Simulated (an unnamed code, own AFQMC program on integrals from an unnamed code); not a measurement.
# The chlorine atom (doublet): AFQMC on the coupled-cluster ladder, def2-TZVPP

Aim: compute the chlorine atom (doublet) with auxiliary-field quantum Monte Carlo on the same integrals as coupled cluster, and set the energies side by side.

The runs use the unnamed code, Gaussian basis, and an in-house AFQMC program on its integrals; all values are calculated; def2-TZVPP, frozen cores.

Plan: PBE (unrestricted); r2SCAN (unrestricted); PBE0 (unrestricted); B3LYP (unrestricted); wB97M-V (unrestricted); B2PLYP (unrestricted); CCSD(T) on UHF; CCSDT(Q) on UHF; Phaseless AFQMC, CISD trial on UHF; Phaseless AFQMC, single-determinant trial on UHF; Free-projection AFQMC, CISD trial on UHF.

**1. The atom**

A free atom, in its lowest state of this spin that the program finds.

1 atom, charge 0, spin multiplicity 2.

**2. PBE (unrestricted)**

in.yaml reads:

```yaml
crystal:
  periodic: [false, false, false]
  atoms:
    - {symbol: Cl, position_ang: [0.000000, 0.000000, 0.000000]}
basis:
  gaussian: {orbitals: def2-TZVPP}
magnetization: {spin_polarized: true, initial_magnetization: 1}
hamiltonian: {xc: {name: PBE}}
output: {orbitals: {seedname: orbitals}}
```

Run with:

```sh
$ dft run in.yaml --threads 1 --pin off --events-out ev --progress --plain --max-ram 8192MiB --backend cpu
```

Log:

```text
Functional definition: PBE
  name "PBE"
  cite "Perdew, Burke & Ernzerhof, Phys. Rev. Lett. 77, 3865 (1996) doi:10.1103/PhysRevLett.77.3865"
  parent pbe
  parameter kappa = 0.804
  parameter beta = 0.06672455060314922
  exchange = pbe_x(kappa = kappa, mu = beta*pi^2/3)
  correlation = pbe_c(beta = beta)
294 factors; their error is unknown
mean field evaluation 1: about -12515.9815 eV, gradient 5.3e0 eV
mean field evaluation 2: about -12516.0818 eV, gradient 3.0e0 eV
mean field evaluation 4: about -12516.1151 eV, gradient 7.0e-2 eV
mean field evaluation 8: about -12516.1065 eV, gradient 1.0e-3 eV
mean field evaluation 16: about -12516.1065 eV, gradient 1.8e-5 eV
mean field evaluation 32: about -12516.1065 eV, gradient 6.2e-5 eV
mean field -12516.10648461 eV, -459.9584295877 hartree, gradient 6.2e-5 eV, S^2 0.752902; 2 other end points of the search recorded, 0 dependent functions left out
reference -12516.10650548 eV, -459.9584303545 hartree; 9, 8 occupied and 33, 34 virtual orbitals, 294 factors
Total energy: -12516.10650548 eV, -459.9584303545 hartree
```

Run time: 0.57 s. Hardware: 1 thread of AMD EPYC 7R13 (Zen 3), shared host; peak memory 1.6 GiB.

From the report: ⟨S²⟩ of the determinant 0.753 (pure doublet: 0.75).

**3. r2SCAN (unrestricted)**

Edit in.yaml of step 2 so:

```diff
@@ -7,3 +7,2 @@
 magnetization: {spin_polarized: true, initial_magnetization: 1}
-hamiltonian: {xc: {name: PBE}}
-output: {orbitals: {seedname: orbitals}}
+hamiltonian: {xc: {name: r2SCAN}}
```

The command is unchanged.

Log:

```text
Functional definition: r2SCAN
  name "r2SCAN"
  cite "Furness, Kaplan, Ning, Perdew & Sun, J. Phys. Chem. Lett. 11, 8208 (2020) doi:10.1021/acs.jpclett.0c02405"
  cite "Furness, Kaplan, Ning, Perdew & Sun, J. Phys. Chem. Lett. 11, 9248 (2020) doi:10.1021/acs.jpclett.0c03077"
  parent r2scan
  parameter k0 = 0.174
  parameter k1 = 0.065
  parameter a1 = 4.9479
  exchange = r2scan_x(k0 = k0, k1 = k1, a1 = a1)
  correlation = r2scan_c
294 factors; their error is unknown
mean field evaluation 1: about -12520.2826 eV, gradient 5.4e0 eV
mean field evaluation 2: about -12520.4112 eV, gradient 2.1e0 eV
mean field evaluation 4: about -12520.4270 eV, gradient 8.0e-2 eV
mean field evaluation 8: about -12520.4195 eV, gradient 7.4e-4 eV
mean field evaluation 16: about -12520.4204 eV, gradient 6.0e-4 eV
mean field -12520.41952787 eV, -460.1169310040 hartree, gradient 4.6e-6 eV, S^2 0.755652; 1 other end points of the search recorded, 0 dependent functions left out
reference -12520.41953319 eV, -460.1169311995 hartree; 9, 8 occupied and 33, 34 virtual orbitals, 294 factors
Total energy: -12520.41953319 eV, -460.1169311995 hartree
```

Run time: 1.1 s. Hardware: 1 thread of AMD EPYC 7R13 (Zen 3), shared host; peak memory 1.6 GiB.

From the report: ⟨S²⟩ of the determinant 0.756 (pure doublet: 0.75).

**4. PBE0 (unrestricted)**

Edit in.yaml of step 3 so:

```diff
@@ -7,2 +7,3 @@
 magnetization: {spin_polarized: true, initial_magnetization: 1}
-hamiltonian: {xc: {name: r2SCAN}}
+hamiltonian: {xc: {name: PBE0}}
+output: {orbitals: {seedname: orbitals}}
```

Launched as before.

Log:

```text
Functional definition: PBE0
  name "PBE0"
  cite "Adamo & Barone, J. Chem. Phys. 110, 6158 (1999) doi:10.1063/1.478522"
  cite "Perdew, Burke & Ernzerhof, Phys. Rev. Lett. 77, 3865 (1996) doi:10.1103/PhysRevLett.77.3865"
  parent pbe
  parameter a = 0.25
  parameter kappa = 0.804
  parameter beta = 0.06672455060314922
  exchange = (1 - a)*pbe_x(kappa = kappa, mu = beta*pi^2/3) + a*exact_x
  correlation = pbe_c(beta = beta)
325 factors; their error is unknown
mean field evaluation 1: about -12517.0198 eV, gradient 4.9e0 eV
mean field evaluation 2: about -12517.1260 eV, gradient 1.4e0 eV
mean field evaluation 4: about -12517.1341 eV, gradient 8.0e-2 eV
mean field evaluation 8: about -12517.1677 eV, gradient 1.9e-3 eV
mean field -12517.16770235 eV, -459.9974286205 hartree, gradient 1.2e-5 eV, S^2 0.754020; 0 other end points of the search recorded, 0 dependent functions left out
reference -12517.16771797 eV, -459.9974291945 hartree; 9, 8 occupied and 33, 34 virtual orbitals, 325 factors
Total energy: -12517.16771797 eV, -459.9974291945 hartree
```

It took 0.33 s on 1 thread of AMD EPYC 7R13 (Zen 3), shared host; peak memory 1.6 GiB.

From the report: ⟨S²⟩ of the determinant 0.754 (pure doublet: 0.75).

**5. B3LYP (unrestricted)**

Edit in.yaml of step 4 so:

```diff
@@ -7,3 +7,2 @@
 magnetization: {spin_polarized: true, initial_magnetization: 1}
-hamiltonian: {xc: {name: PBE0}}
-output: {orbitals: {seedname: orbitals}}
+hamiltonian: {xc: {name: B3LYP}}
```

Same command.

Log:

```text
Functional definition: B3LYP
  name "B3LYP"
  cite "Stephens, Devlin, Chabalowski & Frisch, J. Phys. Chem. 98, 11623 (1994) doi:10.1021/j100096a001"
  cite "Becke, Phys. Rev. A 38, 3098 (1988) doi:10.1103/PhysRevA.38.3098"
  cite "Lee, Yang & Parr, Phys. Rev. B 37, 785 (1988) doi:10.1103/PhysRevB.37.785"
  cite "Vosko, Wilk & Nusair, Can. J. Phys. 58, 1200 (1980) doi:10.1139/p80-159"
  parameter a0 = 0.2
  parameter ax = 0.72
  parameter ac = 0.81
  exchange = (1 - a0 - ax)*slater_x + ax*b88_x + a0*exact_x
  correlation = (1 - ac)*vwn_rpa_c + ac*lyp_c
313 factors; their error is unknown
mean field evaluation 1: about -12521.6514 eV, gradient 4.8e0 eV
mean field evaluation 2: about -12521.7447 eV, gradient 1.9e0 eV
mean field evaluation 4: about -12521.7571 eV, gradient 6.2e-2 eV
mean field evaluation 8: about -12521.7820 eV, gradient 1.6e-3 eV
mean field -12521.78196333 eV, -460.1669995836 hartree, gradient 6.0e-6 eV, S^2 0.753092; 0 other end points of the search recorded, 0 dependent functions left out
reference -12521.78211825 eV, -460.1670052771 hartree; 9, 8 occupied and 33, 34 virtual orbitals, 313 factors
Total energy: -12521.78211825 eV, -460.1670052771 hartree
```

Run time: 0.33 s. Hardware: 1 thread of AMD EPYC 7R13 (Zen 3), shared host; peak memory 1.6 GiB.

From the report: ⟨S²⟩ of the determinant 0.753 (pure doublet: 0.75).

**6. wB97M-V (unrestricted)**

Edit in.yaml of step 5 so:

```diff
@@ -7,2 +7,3 @@
 magnetization: {spin_polarized: true, initial_magnetization: 1}
-hamiltonian: {xc: {name: B3LYP}}
+hamiltonian: {xc: {name: wB97M-V}}
+output: {orbitals: {seedname: orbitals}}
```

Launched as before.

Log:

```text
Functional definition: wB97M-V
  name "wB97M-V"
  cite "Mardirossian & Head-Gordon, J. Chem. Phys. 144, 214110 (2016) doi:10.1063/1.4952647"
  cite "Becke, J. Chem. Phys. 107, 8554 (1997) doi:10.1063/1.475007"
  cite "Vydrov & Van Voorhis, J. Chem. Phys. 133, 244103 (2010) doi:10.1063/1.3521275"
  # Of w^i u^j: cxij and so on, Table III.
  parameter omega = 0.3/bohr
  parameter cx = 0.15
  parameter cx01 = 1.007
  parameter cx10 = 0.259
  parameter css00 = 0.443
  parameter css04 = -1.437
  parameter css10 = -4.535
  parameter css20 = -3.390
  parameter css43 = 4.278
  parameter cos00 = 1.000
  parameter cos10 = 1.358
  parameter cos20 = 2.924
  parameter cos21 = -8.812
  parameter cos60 = -1.390
  parameter cos61 = 9.142
  parameter b = 6.0
  parameter c = 0.01
  gx(w, u) = 1 - cx + cx01*u + cx10*w
  gss(w, u) = css00 + css04*u^4 + css10*w + css20*w^2 + css43*w^4*u^3
  gos(w, u) = cos00 + cos10*w + (cos20 + cos21*u)*w^2 + (cos60 + cos61*u)*w^6
  exchange = spin_sum(e_x_unif_sr(omega)*gx(b97_w, b97_u_x)) + cx*exact_x_sr(omega) + exact_x_lr(omega)
  correlation = spin_sum(e_c_pw_mod_same_spin*gss(b97_w, b97_u_same))
      + integral(e_c_pw_mod_opposite_spin*gos(b97_w_opposite, b97_u_opposite)) + vv10(b, c)
310 factors; their error is unknown
40 factors; integrals over basis functions are off by at most 9.5e-5 eV
mean field evaluation 1: about -12520.5591 eV, gradient 4.1e0 eV
mean field evaluation 2: about -12520.6240 eV, gradient 6.7e-1 eV
mean field evaluation 4: about -12520.6270 eV, gradient 6.9e-2 eV
mean field evaluation 8: about -12520.6437 eV, gradient 1.3e-3 eV
mean field -12520.64374922 eV, -460.1251709869 hartree, gradient 2.2e-5 eV, S^2 0.752101; 0 other end points of the search recorded, 0 dependent functions left out
reference -12520.64376979 eV, -460.1251717427 hartree; 9, 8 occupied and 33, 34 virtual orbitals, 310 factors
Total energy: -12520.64376979 eV, -460.1251717427 hartree
```

It took 0.88 s on 1 thread of AMD EPYC 7R13 (Zen 3), shared host; peak memory 1.6 GiB.

From the report: ⟨S²⟩ of the determinant 0.752 (pure doublet: 0.75).

**7. B2PLYP (unrestricted)**

Edit in.yaml of step 6 so:

```diff
@@ -7,3 +7,3 @@
 magnetization: {spin_polarized: true, initial_magnetization: 1}
-hamiltonian: {xc: {name: wB97M-V}}
-output: {orbitals: {seedname: orbitals}}
+hamiltonian: {xc: {name: B2PLYP}}
+correlation: {electrons: outside_noble_gas}
```

Launched as before.

Log:

```text
Functional definition: B2PLYP
  name "B2PLYP"
  cite "Grimme, J. Chem. Phys. 124, 034108 (2006) doi:10.1063/1.2148954"
  cite "Becke, Phys. Rev. A 38, 3098 (1988) doi:10.1103/PhysRevA.38.3098"
  cite "Lee, Yang & Parr, Phys. Rev. B 37, 785 (1988) doi:10.1103/PhysRevB.37.785"
  parameter a = 0.53
  parameter c = 0.27
  exchange = (1 - a)*b88_x + a*exact_x
  correlation = (1 - c)*lyp_c + c*(mp2_os + mp2_ss)
244 factors; integrals over basis functions are off by at most 1.6e-4 eV
mean field evaluation 1: about -12516.3008 eV, gradient 4.8e0 eV
mean field evaluation 2: about -12516.3024 eV, gradient 4.8e0 eV
mean field evaluation 4: about -12516.4214 eV, gradient 2.5e-1 eV
mean field evaluation 8: about -12516.4225 eV, gradient 2.5e-3 eV
mean field -12516.42248711 eV, -459.9700424654 hartree, gradient 4.0e-6 eV, S^2 0.755238; 0 other end points of the search recorded, 0 dependent functions left out
5 core orbitals not correlated: weight in the atoms' cores, before any rotation towards them, 1.000 or more for the frozen orbitals, at most 0.000 for the correlated occupied ones
reference -12516.42258577 eV, -459.9700460912 hartree; 4, 3 occupied and 33, 34 virtual orbitals, 244 factors
second order -5.23540623 eV of doubles, -0.00000000 eV of singles
Total energy: -12517.83614545 eV, -460.0219934514 hartree
```

Run time: 0.58 s. Hardware: 1 thread of AMD EPYC 7R13 (Zen 3), shared host; peak memory 1.6 GiB.

From the report: ⟨S²⟩ of the determinant 0.755 (pure doublet: 0.75).

**8. CCSD(T) on UHF**

in.yaml reads:

```yaml
crystal:
  periodic: [false, false, false]
  atoms:
    - {symbol: Cl, position_ang: [0.000000, 0.000000, 0.000000]}
basis:
  gaussian: {orbitals: def2-TZVPP}
magnetization: {spin_polarized: true, initial_magnetization: 1}
correlation: {method: ccsd_t, electrons: outside_noble_gas, hamiltonian_folder: ham}
```

Run with:

```sh
$ dft run in.yaml --threads 1 --pin off --events-out ev --progress --plain --max-ram 24576MiB --backend cuda --devices 0, --max-vram 18GiB
```

Log:

```text
Functional definition: HF
  name "HF"
  cite "Fock, Z. Phys. 61, 126 (1930) doi:10.1007/BF01340294"
  parent pbe
  exchange = exact_x
  correlation = 0
244 factors; integrals over basis functions are off by at most 1.6e-4 eV
mean field evaluation 1: about -12502.7790 eV, gradient 6.0e0 eV
mean field evaluation 2: about -12502.7816 eV, gradient 6.0e0 eV
mean field evaluation 4: about -12502.9978 eV, gradient 5.8e-1 eV
mean field evaluation 8: about -12503.0021 eV, gradient 4.9e-3 eV
mean field evaluation 16: about -12502.9992 eV, gradient 6.3e-1 eV
mean field evaluation 32: about -12503.0021 eV, gradient 3.1e-3 eV
mean field evaluation 64: about -12503.0021 eV, gradient 4.8e-3 eV
mean field -12503.00210165 eV, -459.4768523965 hartree, gradient 5.7e-6 eV, S^2 0.759733; 4 other end points of the search recorded, 0 dependent functions left out
5 core orbitals not correlated: weight in the atoms' cores, before any rotation towards them, 1.000 or more for the frozen orbitals, at most 0.000 for the correlated occupied ones
reference -12503.00210165 eV, -459.4768523965 hartree; 4, 3 occupied and 33, 34 virtual orbitals, 244 factors
second order -4.31166794 eV of doubles, -0.00000000 eV of singles
cycle   1  -4.80487650 eV  change   -4.9e-1 eV  update   4.0e-2
cycle   2  -4.94678913 eV  change   -1.4e-1 eV  update   1.3e-2
cycle   3  -4.95363064 eV  change   -6.8e-3 eV  update   2.8e-3
cycle   4  -4.95329802 eV  change    3.3e-4 eV  update   4.1e-4
cycle   5  -4.95323128 eV  change    6.7e-5 eV  update   9.9e-5
cycle   6  -4.95325423 eV  change   -2.3e-5 eV  update   2.7e-5
cycle   7  -4.95325674 eV  change   -2.5e-6 eV  update   6.5e-6
perturbative correction -0.15683528 eV, -0.0057635901 hartree
Total energy: -12508.11219367 eV, -459.6646448143 hartree
```

It took 6 s on 1 × NVIDIA H100 80GB HBM3 with 1 thread of AMD EPYC 7R13 (Zen 3), shared host; peak host memory 1.6 GiB.

From the report: ⟨S²⟩ of the determinant 0.760 (pure doublet: 0.75); correlation -5.1101 eV; T1 0.007; largest double amplitude 0.05.

This run also writes the integrals to the folder ham.

(Part 1 of 2 ends here.)
